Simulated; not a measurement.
**Cd: response to strain**

Aim: deform Cd (zz strain of +2 %) and compute stress, forces and field gradients with LAPW, PAW and all-electron datasets made for the crystal.

Program: an electronic-structure code. Level of theory: DFT PBEsol, scalar-relativistic. These are calculated values, not measurements.

## 1. Starting point

The structure is hexagonal, space group P6_3/mmc (No. 194). Conventional cell: a = 2.979 Å, b = 2.979 Å, c = 5.618 Å, α = 90.00°, β = 90.00°, γ = 120.00°. Cd (site symmetry -6m2) has 12 Cd at 2.98 to 3.29 Å as nearest neighbours.

As a file:

```cif
data_structure
_symmetry_space_group_name_H-M 'P 1'
_symmetry_Int_Tables_number 1
_cell_length_a 2.9789
_cell_length_b 2.9789
_cell_length_c 5.6176
_cell_angle_alpha 90.000
_cell_angle_beta 90.000
_cell_angle_gamma 120.000
_cell_volume 43.17
loop_
_atom_site_label
_atom_site_type_symbol
_atom_site_fract_x
_atom_site_fract_y
_atom_site_fract_z
_atom_site_occupancy
Cd1 Cd 0.33333 0.66667 0.25000 1
Cd2 Cd 0.66667 0.33333 0.75000 1
```

Atoms are numbered in the order of the input: Cd1, Cd2.

## 2. After the deformation

Space group P6_3/mmc before, P6_3/mmc after.

## 3. Full-potential LAPW

Contents of input.yaml:

```yaml
crystal:
  lattice:
    - [2.9788725081, 0.0, 0.0]
    - [-1.489436254, 2.5797792666, 0.0]
    - [0.0, 0.0, 5.730003]
  atoms:
    - { symbol: Cd, position: [0.3333333333, 0.6666666667, 0.25] }
    - { symbol: Cd, position: [0.6666666667, 0.3333333333, 0.75] }
kpoints:
  mp_grid: { grid: [16, 16, 7] }
  band_path:
    path:
      - [0.0, 0.0, 0.0]
      - [0.5, 0.0, 0.0]
      - [0.3333333333, 0.3333333333, 0.0]
      - [0.0, 0.0, 0.0]
      - [0.0, 0.0, 0.5]
      - [0.5, 0.0, 0.5]
      - [0.3333333333, 0.3333333333, 0.5]
      - [0.0, 0.0, 0.5]
      - [0.5, 0.0, 0.5]
    npoints: 5
scf:
  occupations: { method: fermi_dirac, width: 0.05 }
hamiltonian:
  xc: pbesol
  pseudopotentials: { kind: all_electron, lapw: { basis_error: 0.001 } }
output:
  forces: true
  stress: true
  eigenvalues: true
```

Started as:

```console
dft run input.yaml --threads 1 --pin off --max-ram 3072MiB --backend cpu --events-out ev --progress --plain --runs-dir out
```

Log (excerpt; [...] marks lines left out):

```text
LAPW: plane waves up to 7.663 Å⁻¹, error target 1.0e-3 eV per atom; small_component_spin mean_spin; Cd in spheres of 1.489 Å, 20 of its electrons in bands, Dirac shells []
[...]
Pseudopotentials: kind: all_electron
Pseudopotential: Cd, LAPW, valence charge 20, Koelling and Harmon's equation, gaussian nucleus
Functional definition: PBEsol
[...]
Crystal: 2 atoms, lattice volume = 44.034 Å³
Basis set: ecut = 223.71064392654145 eV, 337 PW (Γ), exchange–correlation at level 2
Bands: 24, of which v1, the nominal top of the filled ones, is band 20 counted from 1 (19 counted from 0)
Symmetry: 24 space group operations
Space group: P63/mmc (ITA 194), of the structure as read, at distance tolerance 3.5e-5 Å
k-points: 120 of 1792
[...]
SCF iter   1: F=—  HF=-304330.256907 eV  |F-HF|=—  |Δ(HF+E_count)|=         —  Δρ=1.43e-2  dr2=7.02e-2  ethr=1.75e-4  ⟨swp⟩=3.0  Hψ=19572  notcnv=0
[...]
SCF iter   8: F=-304330.118705 eV  HF=-304330.118705 eV  |F-HF|=1.33e-8  |Δ(HF+E_count)|=   1.58e-7  Δρ=8.74e-6  dr2=3.84e-8  ethr=2.09e-9  ⟨swp⟩=2.0  Hψ=8303  notcnv=0
[...]
NSCF: frozen V_eff on 41 k-points
SCF converged after 8 iterations
Free energy (F): -304330.118705 eV
[...]
E sigma→0 (E₀):  -304330.116665 eV
Entropy (-TS):   -0.004081 eV (-2.041 meV/atom)
Fermi energy:    15.243349 eV
[...]
--- Forces (eV/Å), atoms counted from 1 ---
  atom   1  Cd     0.00000000    -0.00000000     0.00000000
  atom   2  Cd    -0.00000000     0.00000000     0.00000000
[...]
--- Stress (GPa, compression-positive) ---
       -2.180936       0.000000       0.000000
        0.000000      -2.180936       0.000000
        0.000000       0.000000      -2.425805
  P = ⅓ Tr σ = -2.2626 GPa (-22.626 kbar)
--- Band table (eV; the first three rows and the last of 120) ---
  k-point 0: bands = ["-87.6545", "-87.6536", "-48.7442", "-48.7282", "-48.7069", "-48.7069", "-48.7053", "-48.7053", "5.4787", "5.7098", "6.1094", "6.1094", "6.1540", "6.1540", "6.5290", "6.6551", "6.6551", "6.8751", "6.8751", "12.0150", "12.2246", "24.9856", "29.0730", "29.4518"]
[...]
```

Wall time 29 s (1 thread of Arm Neoverse V2, shared host); peak memory 0.44 GiB.

Read from it: pressure -2.26 GPa; no gap.

## 4. Frozen-core PAW

Contents of input.yaml:

```yaml
crystal:
  lattice:
    - [2.9788725081, 0.0, 0.0]
    - [-1.489436254, 2.5797792666, 0.0]
    - [0.0, 0.0, 5.730003]
  atoms:
    - { symbol: Cd, position: [0.3333333333, 0.6666666667, 0.25] }
    - { symbol: Cd, position: [0.6666666667, 0.3333333333, 0.75] }
kpoints:
  mp_grid: { grid: [16, 16, 7] }
scf:
  occupations: { method: fermi_dirac, width: 0.05 }
hamiltonian:
  xc: pbesol
  pseudopotentials: { kind: paw }
output:
  forces: true
  stress: true
  eigenvalues: true
  efg: { contact_densities: true }
```

Started as:

```console
dft run input.yaml --threads 1 --pin off --max-ram 3072MiB --backend cpu --events-out ev --progress --plain --runs-dir out
```

Log (excerpt; [...] marks lines left out):

```text
Cd: output.efg is read without spin–orbit coupling, which moves field gradients at and beside such atoms by some per cent and up to a factor of two; PAW files take it under magnetization.noncollinear and magnetization.spin_orbit
[...]
Pseudopotentials: kind: paw
Pseudopotential: Cd, paw, valence charge 20, recommended cutoff 420 eV (normal)
[... 1 set-up line as earlier in the session ...]
[...]
Crystal: 2 atoms, lattice volume = 44.034 Å³
Basis set: ecut = 420 eV, 835 PW (Γ), exchange–correlation on 40×40×80 points (8 copies of the dense FFT grid, shifted against one another)
Bands: 24, of which v1, the nominal top of the filled ones, is band 20 counted from 1 (19 counted from 0)
[... 2 set-up lines as earlier in the session ...]
k-points: 120 of 1792
[...]
Free energy (F): -16368.109481 eV
[...]
E sigma→0 (E₀):  -16368.107439 eV
Entropy (-TS):   -0.004084 eV (-2.042 meV/atom)
Fermi energy:    14.127390 eV
[...]
--- Forces (eV/Å), atoms counted from 1 ---
  atom   1  Cd    -0.00000000    -0.00000000     0.00000000
  atom   2  Cd    -0.00000000     0.00000000     0.00000000
[...]
--- Stress (GPa, compression-positive) ---
       -2.173970       0.000000       0.000000
        0.000000      -2.173970       0.000000
        0.000000       0.000000      -2.423162
  P = ⅓ Tr σ = -2.2570 GPa (-22.570 kbar)
--- PAW observables at the nuclei: V_zz in 10²¹ V/m², potentials from the cell's mean, atoms counted from 1 ---
  atom   1  Cd V_zz =    +8.134090   η = 0.0000   by run symmetry: allowed
            electrostatic potential = -7709.747162 V   contact ρ = 1034417.400453 e/Å³
  atom   2  Cd V_zz =    +8.134090   η = 0.0000   by run symmetry: allowed
            electrostatic potential = -7709.747162 V   contact ρ = 1034417.400453 e/Å³
--- Band table (eV; the first three rows and the last of 120) ---
[... band rows left out ...]
[...]
```

Wall time 6.1 s (1 thread of Arm Neoverse V2, shared host); peak memory 0.38 GiB.

Read from it: pressure -2.26 GPa; no gap; Vzz Cd1 8.13 (η = 0.00) (10²¹ V/m²).

## 5. Datasets made for this crystal

Edit input.yaml of step 4 so:

```diff
@@ -14,3 +14,3 @@
   xc: pbesol
-  pseudopotentials: { kind: paw }
+  pseudopotentials: { kind: all_electron, datasets: crystal }
 output:
```

Started as:

```console
dft run input.yaml --threads 1 --pin off --max-ram 3072MiB --backend cpu --events-out ev --progress --plain --runs-dir out
```

Log (excerpt; [...] marks lines left out):

```text
[...]
band count auto-derived: 17 (N_el = 24.0; filled up to band 12; 16 by the electrons, moments and atoms)
Cd: output.efg is read without spin–orbit coupling, which moves field gradients at and beside such atoms by some per cent and up to a factor of two; PAW files take it under magnetization.noncollinear and magnetization.spin_orbit
[...]
[... 1 set-up line as earlier in the session ...]
Pseudopotential: Cd, paw, valence charge 12, recommended cutoff 260 eV (normal), Koelling and Harmon's equation, gaussian nucleus
[... 1 set-up line as earlier in the session ...]
[...]
Crystal: 2 atoms, lattice volume = 44.034 Å³
Basis set: ecut = 260 eV, 411 PW (Γ), exchange–correlation on 32×32×64 points (8 copies of the dense FFT grid, shifted against one another)
Bands: 17, of which v1, the nominal top of the filled ones, is band 12 counted from 1 (11 counted from 0)
[... 1 set-up line as earlier in the session ...]
[...]
--- Forces (eV/Å), atoms counted from 1 ---
  atom   1  Cd     0.00000000    -0.00000000     0.00000000
  atom   2  Cd    -0.00000000     0.00000000     0.00000000
[...]
--- Stress (GPa, compression-positive) ---
       -2.180963       0.000000       0.000000
        0.000000      -2.180963       0.000000
        0.000000       0.000000      -2.428111
  P = ⅓ Tr σ = -2.2633 GPa (-22.633 kbar)
--- PAW observables at the nuclei: V_zz in 10²¹ V/m², potentials from the cell's mean, atoms counted from 1 ---
  atom   1  Cd V_zz =    +8.327303   η = 0.0000   by run symmetry: allowed
            electrostatic potential = -7707.814676 V   contact ρ = 1034387.561036 e/Å³
  atom   2  Cd V_zz =    +8.327303   η = 0.0000   by run symmetry: allowed
            electrostatic potential = -7707.814676 V   contact ρ = 1034387.561036 e/Å³
--- Band table (eV; the first three rows and the last of 120) ---
  k-point 0: bands = ["5.4790", "5.7101", "6.1096", "6.1096", "6.1542", "6.1542", "6.5290", "6.6554", "6.6554", "6.8754", "6.8754", "12.0151", "12.2246", "24.9856", "29.0727"]
[...]
```

It took 12 s on 1 thread of Arm Neoverse V2, shared host; peak memory 0.44 GiB.

This run gives: pressure -2.26 GPa; no gap; Vzz Cd1 8.33 (η = 0.00) (10²¹ V/m²).

## 6. Stress and forces compared

Stress (GPa, compression positive):

| method | xx | yy | zz | yz | xz | xy |
| --- | --- | --- | --- | --- | --- | --- |
| LAPW | -2.18 | -2.18 | -2.43 | 0.00 | 0.00 | 0.00 |
| PAW | -2.17 | -2.17 | -2.42 | 0.00 | 0.00 | 0.00 |
| crystal datasets | -2.18 | -2.18 | -2.43 | 0.00 | 0.00 | 0.00 |

```
          method  pressure (GPa)  Vzz Cd1 (10²¹ V/m²)  SCF cycles, all passes
            LAPW           -2.26                    –                       8
             PAW           -2.26                 8.13                       6
crystal datasets           -2.26                 8.33                       8
```

## 7. Outcome

| quantity | value |
| --- | --- |
| pressure | LAPW -2.26, PAW -2.26, crystal datasets -2.26 GPa |
| largest shear or deviatoric stress (LAPW) | 0.16 GPa |

In words: The largest part of the stress beyond the pressure is 0.16 GPa in size, in the zz component; the atoms are carried along and not relaxed. No run of the undeformed cell stands beside it, so the pressure holds what the given cell had before the change. PAW: stress within 0.01 GPa of LAPW. Crystal datasets: stress within 0.01 GPa of LAPW.
